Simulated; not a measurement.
# C₆H₁₆AlN: one molecule under many settings, part 2 of 2

Gaussian basis; the settings change from run to run. Earlier steps stand in the parts before.

## Step 6: RPBE/STO-3G

Options: D4 dispersion, high accuracy.

Contents of in.yaml:

```yaml
crystal:
  periodic: [false, false, false]
  atoms:
    - {symbol: C, position_ang: [2.084217, 1.266211, -1.516537]}
    - {symbol: C, position_ang: [1.471574, 0.322655, -0.484256]}
    - {symbol: C, position_ang: [2.208057, 0.437061, 0.853764]}
    - {symbol: Al, position_ang: [-0.472577, 0.584245, -0.257866]}
    - {symbol: N, position_ang: [-1.192948, 2.066871, -0.917422]}
    - {symbol: C, position_ang: [-1.666871, -0.722425, 0.616678]}
    - {symbol: C, position_ang: [-2.203336, -1.713852, -0.420482]}
    - {symbol: C, position_ang: [-1.009065, -1.469958, 1.774696]}
    - {symbol: H, position_ang: [3.160408, 1.087540, -1.636747]}
    - {symbol: H, position_ang: [1.623825, 1.161140, -2.503025]}
    - {symbol: H, position_ang: [1.971361, 2.313538, -1.216072]}
    - {symbol: H, position_ang: [1.607118, -0.707980, -0.843954]}
    - {symbol: H, position_ang: [1.834511, -0.270634, 1.599205]}
    - {symbol: H, position_ang: [2.112042, 1.441343, 1.280974]}
    - {symbol: H, position_ang: [3.282580, 0.247661, 0.735552]}
    - {symbol: H, position_ang: [-0.691824, 2.771047, -1.434707]}
    - {symbol: H, position_ang: [-2.162941, 2.325938, -0.837683]}
    - {symbol: H, position_ang: [-2.523494, -0.160880, 1.014193]}
    - {symbol: H, position_ang: [-2.890858, -2.437508, 0.036146]}
    - {symbol: H, position_ang: [-1.395392, -2.296899, -0.877281]}
    - {symbol: H, position_ang: [-2.745279, -1.218217, -1.231577]}
    - {symbol: H, position_ang: [-0.125551, -2.026166, 1.443381]}
    - {symbol: H, position_ang: [-0.685965, -0.798903, 2.575984]}
    - {symbol: H, position_ang: [-1.694589, -2.202228, 2.220337]}
basis:
  gaussian: {orbitals: STO-3G}
hamiltonian: {xc: {name: RPBE}, dispersion: d4}
accuracy: high
output: {forces: true}
```

The run is started by

```
dft run in.yaml --threads 4 --pin off --events-out ev --progress --plain --max-ram 66560MiB --backend cpu
```

Standard output:

```text
Functional definition: RPBE
  name "RPBE"
  cite "Hammer, Hansen & Nørskov, Phys. Rev. B 59, 7413 (1999) doi:10.1103/PhysRevB.59.7413"
  cite "Perdew, Burke & Ernzerhof, Phys. Rev. Lett. 77, 3865 (1996) doi:10.1103/PhysRevLett.77.3865"
  parameter kappa = 0.804
  parameter beta = 0.06672455060314922
  exchange = rpbe_x(kappa = kappa, mu = beta*pi^2/3)
  correlation = pbe_c(beta = beta)
1404 factors; integrals over basis functions are off by at most 5.0e-9 eV
mean field evaluation 1: about -14393.9953 eV, gradient 3.0e1 eV
mean field evaluation 2: about -14381.2559 eV, gradient 7.3e1 eV
mean field evaluation 4: about -14396.6859 eV, gradient 3.6e0 eV
mean field evaluation 8: about -14396.4823 eV, gradient 1.4e-1 eV
mean field evaluation 16: about -14396.4824 eV, gradient 4.4e-6 eV
mean field -14396.48236553 eV, -529.0609686469 hartree, gradient 2.6e-8 eV, S^2 0.000000; 0 other end points of the search recorded, 0 dependent functions left out
the calculation of the forces begins
reference -14396.48236932 eV, -529.0609687863 hartree; 36, 36 occupied and 24, 24 virtual orbitals, 1404 factors
Total energy: -14398.33998039 eV, -529.1292347339 hartree
Atom 0 at     2.084217     1.266211    -1.516537 Å, force     0.309889     0.386322    -0.261407 eV/Å
Atom 1 at     1.471574     0.322655    -0.484256 Å, force    -1.869822    -0.365959     0.069986 eV/Å
Atom 2 at     2.208057     0.437061     0.853764 Å, force     0.350631     0.132494     0.358389 eV/Å
Atom 3 at    -0.472577     0.584245    -0.257866 Å, force    -0.089164     0.447647    -0.185947 eV/Å
Atom 4 at    -1.192948     2.066871    -0.917422 Å, force     1.353624    -2.833875     1.277110 eV/Å
Atom 5 at    -1.666871    -0.722425     0.616678 Å, force     0.697882     1.632400    -0.691808 eV/Å
Atom 6 at    -2.203336    -1.713852    -0.420482 Å, force    -0.170100    -0.460386    -0.234808 eV/Å
Atom 7 at    -1.009065    -1.469958     1.774696 Å, force     0.215112    -0.362334     0.361560 eV/Å
Atom 8 at     3.160408     1.087540    -1.636747 Å, force     0.540990    -0.091291    -0.090841 eV/Å
Atom 9 at     1.623825     1.161140    -2.503025 Å, force    -0.291657    -0.109353    -0.545243 eV/Å
Atom 10 at     1.971361     2.313538    -1.216072 Å, force    -0.067791     0.550012     0.167111 eV/Å
Atom 11 at     1.607118    -0.707980    -0.843954 Å, force     0.159772    -0.475481    -0.180972 eV/Å
Atom 12 at     1.834511    -0.270634     1.599205 Å, force    -0.255935    -0.432781     0.368600 eV/Å
Atom 13 at     2.112042     1.441343     1.280974 Å, force    -0.057002     0.535382     0.211417 eV/Å
Atom 14 at     3.282580     0.247661     0.735552 Å, force     0.544551    -0.101098    -0.036148 eV/Å
Atom 15 at    -0.691824     2.771047    -1.434707 Å, force     0.923672     1.364415    -0.956037 eV/Å
Atom 16 at    -2.162941     2.325938    -0.837683 Å, force    -1.849114     0.519844     0.104835 eV/Å
Atom 17 at    -2.523494    -0.160880     1.014193 Å, force    -0.476395     0.189386     0.238566 eV/Å
Atom 18 at    -2.890858    -2.437508     0.036146 Å, force    -0.367067    -0.360123     0.200290 eV/Å
Atom 19 at    -1.395392    -2.296899    -0.877281 Å, force     0.435235    -0.282434    -0.216381 eV/Å
Atom 20 at    -2.745279    -1.218217    -1.231577 Å, force    -0.306941     0.334105    -0.424379 eV/Å
Atom 21 at    -0.125551    -2.026166     1.443381 Å, force     0.459126    -0.288509    -0.200424 eV/Å
Atom 22 at    -0.685965    -0.798903     2.575984 Å, force     0.152183     0.429106     0.420081 eV/Å
Atom 23 at    -1.694589    -2.202228     2.220337 Å, force    -0.341678    -0.357488     0.246450 eV/Å
Dipole moment:    -0.134369     0.201551    -0.086307 e Å
```

Wall time 3.4 s (4 threads of AMD EPYC 7R13, shared host).

Largest force 3.390 eV/Å, dipole 1.24 D.

## Step 7: r2SCANh/6-31G

in.yaml, as its differences from that of step 6:

```diff
@@ -28,5 +28,4 @@
 basis:
-  gaussian: {orbitals: STO-3G}
-hamiltonian: {xc: {name: RPBE}, dispersion: d4}
-accuracy: high
+  gaussian: {orbitals: 6-31G}
+hamiltonian: {xc: {name: r2SCANh}}
 output: {forces: true}
```

The command is unchanged.

Standard output:

```text
Functional definition: r2SCANh
  name "r2SCANh"
  cite "Bursch, Neugebauer, Ehlert & Grimme, J. Chem. Phys. 156, 134105 (2022) doi:10.1063/5.0086040"
  cite "Furness, Kaplan, Ning, Perdew & Sun, J. Phys. Chem. Lett. 11, 8208 (2020) doi:10.1021/acs.jpclett.0c02405"
  cite "Furness, Kaplan, Ning, Perdew & Sun, J. Phys. Chem. Lett. 11, 9248 (2020) doi:10.1021/acs.jpclett.0c03077"
  parent r2scan
  parameter a = 0.1
  parameter k0 = 0.174
  parameter k1 = 0.065
  parameter a1 = 4.9479
  exchange = (1 - a)*r2scan_x(k0 = k0, k1 = k1, a1 = a1) + a*exact_x
  correlation = r2scan_c
1544 factors; integrals over basis functions are off by at most 2.2e-4 eV
mean field evaluation 1: about -14543.4170 eV, gradient 9.0e1 eV
mean field evaluation 2: about -14525.0956 eV, gradient 1.2e2 eV
mean field evaluation 4: about -14562.2594 eV, gradient 5.4e0 eV
mean field evaluation 8: about -14562.5119 eV, gradient 3.1e-1 eV
mean field evaluation 16: about -14562.5121 eV, gradient 2.3e-5 eV
mean field -14562.51209270 eV, -535.1624485817 hartree, gradient 2.3e-5 eV, S^2 0.000000; 0 other end points of the search recorded, 0 dependent functions left out
the calculation of the forces begins
reference -14562.51210437 eV, -535.1624490105 hartree; 36, 36 occupied and 72, 72 virtual orbitals, 1544 factors
Total energy: -14562.51210437 eV, -535.1624490105 hartree
Atom 0 at     2.084217     1.266211    -1.516537 Å, force     0.077507     0.197028    -0.196525 eV/Å
Atom 1 at     1.471574     0.322655    -0.484256 Å, force    -0.001731    -0.168776    -0.090947 eV/Å
Atom 2 at     2.208057     0.437061     0.853764 Å, force     0.114719     0.034893     0.291749 eV/Å
Atom 3 at    -0.472577     0.584245    -0.257866 Å, force     0.152464    -0.242982     0.140932 eV/Å
Atom 4 at    -1.192948     2.066871    -0.917422 Å, force    -0.196552     0.405825    -0.198822 eV/Å
Atom 5 at    -1.666871    -0.722425     0.616678 Å, force    -0.141650     0.136337     0.078118 eV/Å
Atom 6 at    -2.203336    -1.713852    -0.420482 Å, force    -0.096601    -0.202623    -0.242474 eV/Å
Atom 7 at    -1.009065    -1.469958     1.774696 Å, force     0.159830    -0.119899     0.212492 eV/Å
Atom 8 at     3.160408     1.087540    -1.636747 Å, force     0.093840    -0.032523     0.004682 eV/Å
Atom 9 at     1.623825     1.161140    -2.503025 Å, force    -0.046052    -0.030423    -0.082364 eV/Å
Atom 10 at     1.971361     2.313538    -1.216072 Å, force    -0.017604     0.090678     0.054959 eV/Å
Atom 11 at     1.607118    -0.707980    -0.843954 Å, force     0.035860    -0.146859    -0.052675 eV/Å
Atom 12 at     1.834511    -0.270634     1.599205 Å, force    -0.037388    -0.074347     0.047260 eV/Å
Atom 13 at     2.112042     1.441343     1.280974 Å, force    -0.012398     0.100306     0.015584 eV/Å
Atom 14 at     3.282580     0.247661     0.735552 Å, force     0.090709    -0.019348    -0.036204 eV/Å
Atom 15 at    -0.691824     2.771047    -1.434707 Å, force     0.168388     0.086189    -0.088961 eV/Å
Atom 16 at    -2.162941     2.325938    -0.837683 Å, force    -0.194884    -0.016421     0.068389 eV/Å
Atom 17 at    -2.523494    -0.160880     1.014193 Å, force    -0.129675     0.068955     0.061421 eV/Å
Atom 18 at    -2.890858    -2.437508     0.036146 Å, force    -0.057630    -0.049380     0.060955 eV/Å
Atom 19 at    -1.395392    -2.296899    -0.877281 Å, force     0.089152    -0.041125    -0.018255 eV/Å
Atom 20 at    -2.745279    -1.218217    -1.231577 Å, force    -0.058526     0.054089    -0.055458 eV/Å
Atom 21 at    -0.125551    -2.026166     1.443381 Å, force     0.072736    -0.047355    -0.058496 eV/Å
Atom 22 at    -0.685965    -0.798903     2.575984 Å, force     0.014612     0.074337     0.060849 eV/Å
Atom 23 at    -1.694589    -2.202228     2.220337 Å, force    -0.079127    -0.056576     0.023792 eV/Å
Dipole moment:    -0.098448     0.135065    -0.065438 e Å
```

Run time: 3.5 s. Hardware: 4 threads of AMD EPYC 7R13, shared host.

Largest force 0.493 eV/Å, dipole 0.86 D.

## Step 8: B2GP-PLYP/def2-mTZVPP

Set apart from the defaults: charge -1, multiplicity 2, relativity set to scalar.

in.yaml, as its differences from that of step 7:

```diff
@@ -28,4 +28,6 @@
 basis:
-  gaussian: {orbitals: 6-31G}
-hamiltonian: {xc: {name: r2SCANh}}
+  gaussian: {orbitals: def2-mTZVPP}
+total_charge: -1
+magnetization: {spin_polarized: true, initial_magnetization: 1}
+hamiltonian: {xc: {name: B2GP-PLYP}, pseudopotentials: {relativity: scalar}}
 output: {forces: true}
```

The command is unchanged.

Standard output:

```text
Functional definition: B2GP-PLYP
  name "B2GP-PLYP"
  cite "Karton, Tarnopolsky, Lamère, Schatz & Martin, J. Phys. Chem. A 112, 12868 (2008) doi:10.1021/jp801805p"
  cite "Becke, Phys. Rev. A 38, 3098 (1988) doi:10.1103/PhysRevA.38.3098"
  cite "Lee, Yang & Parr, Phys. Rev. B 37, 785 (1988) doi:10.1103/PhysRevB.37.785"
  parameter a = 0.65
  parameter c = 0.36
  exchange = (1 - a)*b88_x + a*exact_x
  correlation = (1 - c)*lyp_c + c*(mp2_os + mp2_ss)
2236 factors; integrals over basis functions are off by at most 1.3e-3 eV
mean field evaluation 1: about -14548.0126 eV, gradient 4.3e1 eV
mean field evaluation 2: about -14548.1315 eV, gradient 4.3e1 eV
mean field evaluation 4: about -14556.7698 eV, gradient 3.9e0 eV
mean field evaluation 8: about -14556.9045 eV, gradient 6.2e-1 eV
mean field evaluation 16: about -14557.2891 eV, gradient 8.8e-1 eV
mean field evaluation 32: about -14557.1443 eV, gradient 6.5e-1 eV
mean field -14557.30321557 eV, -534.9710258775 hartree, gradient 8.4e-6 eV, S^2 0.755786; 4 other end points of the search recorded, 0 dependent functions left out
12 core orbitals not correlated: weight in the atoms' cores, before any rotation towards them, 1.000 or more for the frozen orbitals, at most 0.000 for the correlated occupied ones
reference -14557.30338292 eV, -534.9710320276 hartree; 25, 24 occupied and 203, 204 virtual orbitals, 2236 factors
second order -37.39220452 eV of doubles, -0.00000000 eV of singles
the calculation of the forces begins
Total energy: -14570.76457654 eV, -535.4657217690 hartree
Relativity: scalar
Atom 0 at     2.084217     1.266211    -1.516537 Å, force     0.191711     0.056165    -0.063438 eV/Å
Atom 1 at     1.471574     0.322655    -0.484256 Å, force     0.140958    -0.335839     0.025071 eV/Å
Atom 2 at     2.208057     0.437061     0.853764 Å, force     0.401017     0.067143     0.056257 eV/Å
Atom 3 at    -0.472577     0.584245    -0.257866 Å, force     0.445543    -0.327438     0.910719 eV/Å
Atom 4 at    -1.192948     2.066871    -0.917422 Å, force    -0.774100     1.380968    -0.860497 eV/Å
Atom 5 at    -1.666871    -0.722425     0.616678 Å, force    -0.123241    -0.040702    -0.268107 eV/Å
Atom 6 at    -2.203336    -1.713852    -0.420482 Å, force    -0.296248    -0.454871     0.077445 eV/Å
Atom 7 at    -1.009065    -1.469958     1.774696 Å, force    -0.072626    -0.165281     0.196506 eV/Å
Atom 8 at     3.160408     1.087540    -1.636747 Å, force     0.039769     0.045515    -0.006803 eV/Å
Atom 9 at     1.623825     1.161140    -2.503025 Å, force    -0.004979    -0.036761     0.127943 eV/Å
Atom 10 at     1.971361     2.313538    -1.216072 Å, force    -0.035203    -0.084356     0.016566 eV/Å
Atom 11 at     1.607118    -0.707980    -0.843954 Å, force     0.147681     0.186484     0.015477 eV/Å
Atom 12 at     1.834511    -0.270634     1.599205 Å, force    -0.008762     0.153408    -0.147716 eV/Å
Atom 13 at     2.112042     1.441343     1.280974 Å, force    -0.161717    -0.138672    -0.072525 eV/Å
Atom 14 at     3.282580     0.247661     0.735552 Å, force     0.249703    -0.113576    -0.005582 eV/Å
Atom 15 at    -0.691824     2.771047    -1.434707 Å, force    -0.119407    -0.049140     0.009691 eV/Å
Atom 16 at    -2.162941     2.325938    -0.837683 Å, force     0.120556     0.047386    -0.012978 eV/Å
Atom 17 at    -2.523494    -0.160880     1.014193 Å, force     0.098890    -0.084675     0.001375 eV/Å
Atom 18 at    -2.890858    -2.437508     0.036146 Å, force    -0.220548    -0.198263     0.027408 eV/Å
Atom 19 at    -1.395392    -2.296899    -0.877281 Å, force    -0.061908     0.186217     0.050308 eV/Å
Atom 20 at    -2.745279    -1.218217    -1.231577 Å, force     0.155732    -0.038684     0.144410 eV/Å
Atom 21 at    -0.125551    -2.026166     1.443381 Å, force    -0.059326     0.075254    -0.003996 eV/Å
Atom 22 at    -0.685965    -0.798903     2.575984 Å, force    -0.048207    -0.020408    -0.213623 eV/Å
Atom 23 at    -1.694589    -2.202228     2.220337 Å, force    -0.005288    -0.109875    -0.003912 eV/Å
Dipole moment:     0.106250    -0.218372    -0.077224 e Å
```

It took 54 s on 4 threads of AMD EPYC 7R13, shared host; peak memory 1.5 GiB.

Largest force 1.802 eV/Å, ⟨S²⟩ 0.756.

## Step 9: wB97/6-31G

Set apart from the defaults: a point charge of -1.00 e beside it, high accuracy.

in.yaml, as its differences from that of step 8:

```diff
@@ -28,6 +28,4 @@
 basis:
-  gaussian: {orbitals: def2-mTZVPP}
-total_charge: -1
-magnetization: {spin_polarized: true, initial_magnetization: 1}
-hamiltonian: {xc: {name: B2GP-PLYP}, pseudopotentials: {relativity: scalar}}
-output: {forces: true}
+  gaussian: {orbitals: 6-31G, point_charges: [{charge: -1.00, position_ang: [7.082, 0.898, 0.920]}]}
+hamiltonian: {xc: {name: wB97}}
+accuracy: high
```

Launched as before.

Standard output:

```text
Functional definition: wB97
  name "wB97"
  cite "Chai & Head-Gordon, J. Chem. Phys. 128, 084106 (2008) doi:10.1063/1.2834918"
  cite "Becke, J. Chem. Phys. 107, 8554 (1997) doi:10.1063/1.475007"
  parameter omega = 0.4/bohr
  parameter cx1 = 1.13116
  parameter cx2 = -2.74915
  parameter cx3 = 12.0900
  parameter cx4 = -5.71642
  parameter css1 = -2.55352
  parameter css2 = 11.8926
  parameter css3 = -26.9452
  parameter css4 = 17.0927
  parameter cos1 = 3.99051
  parameter cos2 = -17.0066
  parameter cos3 = 1.07292
  parameter cos4 = 8.88211
  # The coefficients of nought are those of the uniform gas.
  exchange = spin_sum(e_x_unif_sr(omega)*poly(b97_u_x, 1, cx1, cx2, cx3, cx4)) + exact_x_lr(omega)
  correlation = spin_sum(e_c_pw_same_spin*poly(b97_u_same, 1, css1, css2, css3, css4))
      + integral(e_c_pw_opposite_spin*poly(b97_u_opposite, 1, cos1, cos2, cos3, cos4))
3068 factors; integrals over basis functions are off by at most 1.5e-8 eV
957 factors; integrals over basis functions are off by at most 2.1e-9 eV
mean field evaluation 1: about -14559.9900 eV, gradient 5.6e1 eV
mean field evaluation 2: about -14562.7802 eV, gradient 4.5e1 eV
mean field evaluation 4: about -14567.0937 eV, gradient 2.0e0 eV
mean field evaluation 8: about -14567.0706 eV, gradient 7.9e-2 eV
mean field evaluation 16: about -14567.0706 eV, gradient 2.6e-5 eV
mean field -14567.07062539 eV, -535.3299715679 hartree, gradient 9.4e-8 eV, S^2 0.000000; 0 other end points of the search recorded, 0 dependent functions left out
reference -14567.07062414 eV, -535.3299715219 hartree; 36, 36 occupied and 72, 72 virtual orbitals, 3068 factors
Total energy: -14567.07062414 eV, -535.3299715219 hartree
```

It took 15 s on 4 threads of AMD EPYC 7R13, shared host.

## Step 10: r2SCAN0/ANO-RCC-VTZP

Options: atoms shaken by 0.03 Å, D3(BJ) dispersion.

Contents of in.yaml:

```yaml
crystal:
  periodic: [false, false, false]
  atoms:
    - {symbol: C, position_ang: [2.090705, 1.272044, -1.535666]}
    - {symbol: C, position_ang: [1.471541, 0.378297, -0.488426]}
    - {symbol: C, position_ang: [2.199482, 0.443890, 0.893919]}
    - {symbol: Al, position_ang: [-0.477622, 0.609390, -0.239203]}
    - {symbol: N, position_ang: [-1.185976, 2.126323, -0.913695]}
    - {symbol: C, position_ang: [-1.641431, -0.740385, 0.605117]}
    - {symbol: C, position_ang: [-2.224027, -1.694777, -0.417511]}
    - {symbol: C, position_ang: [-1.063217, -1.453213, 1.792777]}
    - {symbol: H, position_ang: [3.137504, 1.107282, -1.653187]}
    - {symbol: H, position_ang: [1.609869, 1.111932, -2.489472]}
    - {symbol: H, position_ang: [1.996393, 2.302244, -1.246171]}
    - {symbol: H, position_ang: [1.602140, -0.720526, -0.856373]}
    - {symbol: H, position_ang: [1.806255, -0.268272, 1.601403]}
    - {symbol: H, position_ang: [2.061518, 1.409739, 1.237122]}
    - {symbol: H, position_ang: [3.281204, 0.243959, 0.712822]}
    - {symbol: H, position_ang: [-0.719960, 2.748797, -1.509101]}
    - {symbol: H, position_ang: [-2.149139, 2.355966, -0.803528]}
    - {symbol: H, position_ang: [-2.504775, -0.176126, 1.027547]}
    - {symbol: H, position_ang: [-2.952794, -2.431814, -0.006158]}
    - {symbol: H, position_ang: [-1.394435, -2.304097, -0.866799]}
    - {symbol: H, position_ang: [-2.723406, -1.216268, -1.212460]}
    - {symbol: H, position_ang: [-0.122461, -2.023392, 1.465615]}
    - {symbol: H, position_ang: [-0.667392, -0.767128, 2.552554]}
    - {symbol: H, position_ang: [-1.704024, -2.214024, 2.254273]}
basis:
  gaussian: {orbitals: ANO-RCC-VTZP}
hamiltonian: {xc: {name: r2SCAN0}, dispersion: d3bj}
```

The run is started by

```
dft run in.yaml --threads 4 --pin off --events-out ev --progress --plain --max-ram 66560MiB --backend cuda --devices 0, --max-vram 37GiB
```

Standard output:

```text
Warning: the engine holds no damping parameters fitted to this dispersion correction and functional, so the run takes those fitted to r2scan0 beside the three-body term, which d3bj leaves out (hamiltonian.dispersion, under Limitations)
Functional definition: r2SCAN0
  name "r2SCAN0"
  cite "Bursch, Neugebauer, Ehlert & Grimme, J. Chem. Phys. 156, 134105 (2022) doi:10.1063/5.0086040"
  cite "Furness, Kaplan, Ning, Perdew & Sun, J. Phys. Chem. Lett. 11, 8208 (2020) doi:10.1021/acs.jpclett.0c02405"
  cite "Furness, Kaplan, Ning, Perdew & Sun, J. Phys. Chem. Lett. 11, 9248 (2020) doi:10.1021/acs.jpclett.0c03077"
  parent r2scan
  parameter a = 0.25
  parameter k0 = 0.174
  parameter k1 = 0.065
  parameter a1 = 4.9479
  exchange = (1 - a)*r2scan_x(k0 = k0, k1 = k1, a1 = a1) + a*exact_x
  correlation = r2scan_c
2910 factors; their error is unknown
mean field evaluation 1: about -14560.5664 eV, gradient 1.0e2 eV
mean field evaluation 2: about -14548.4962 eV, gradient 1.2e2 eV
mean field evaluation 4: about -14583.4839 eV, gradient 6.3e0 eV
mean field evaluation 8: about -14583.5761 eV, gradient 9.2e-2 eV
mean field evaluation 16: about -14583.5276 eV, gradient 9.3e-5 eV
mean field -14583.52763310 eV, -535.9347554465 hartree, gradient 3.0e-5 eV, S^2 0.000000; 0 other end points of the search recorded, 0 dependent functions left out
reference -14583.52766012 eV, -535.9347564394 hartree; 36, 36 occupied and 432, 432 virtual orbitals, 2910 factors
Total energy: -14583.73287654 eV, -535.9422980036 hartree
Relativity: scalar
```

It took 7 s on 1 × H100 (card shared with other runs) with 4 threads of AMD EPYC 7R13, shared host; peak host memory 1.4 GiB.

## Step 11: All runs side by side

```csv
level,charge,multiplicity,geometry,functions,energy (eV),time
BHLYP/aug-pcseg-2,0,1,relaxed,740,-14569.766,8.5 s
RPBE/STO-3G,1,2,"shaken, point charge",60,-14388.372,2.2 s
r2SCANh/def2-mTZVP,0,1,"shaken, point charge",203,-14532.278,7 s
HSE06/def2-SVPD,0,1,relaxed,292,-14564.874,2.9 s
RPBE/STO-3G,0,1,relaxed,60,-14398.340,3.4 s
r2SCANh/6-31G,0,1,relaxed,108,-14562.512,3.5 s
B2GP-PLYP/def2-mTZVPP,-1,2,relaxed,240,-14570.765,54 s
wB97/6-31G,0,1,"relaxed, point charge",108,-14567.071,15 s
r2SCAN0/ANO-RCC-VTZP,0,1,shaken,468,-14583.733,7 s
```

## Step 12: Summary of results

What follows sums up all 2 parts.

| quantity | value |
| --- | --- |
| runs | 9 |
| quickest | RPBE/STO-3G, 2.2 s |
| slowest | B2GP-PLYP/def2-mTZVPP, 54 s |
| spread of total energies, same state and geometry | 171.4 eV |
| dipole, same state and geometry | 0.59 to 1.24 D |

What this shows: Run time spans a factor of 24, from RPBE/STO-3G to B2GP-PLYP/def2-mTZVPP. The jobs differ in tasks and options as well as level. The totals spread over 171 eV; they can't be compared across methods or bases. Some of these runs are scalar-relativistic and others not, which shifts the totals of all-electron atoms past neon by several eV an atom and more; core potentials, where a basis has them, take the core out of the total altogether. At the PBE0-D4/def2-TZVP geometry and in the same state, the sound runs without point charges leave forces up to 3.39 eV/Å (RPBE/STO-3G). At that geometry and state the dipole changes by 110 % between the lowest and highest value.
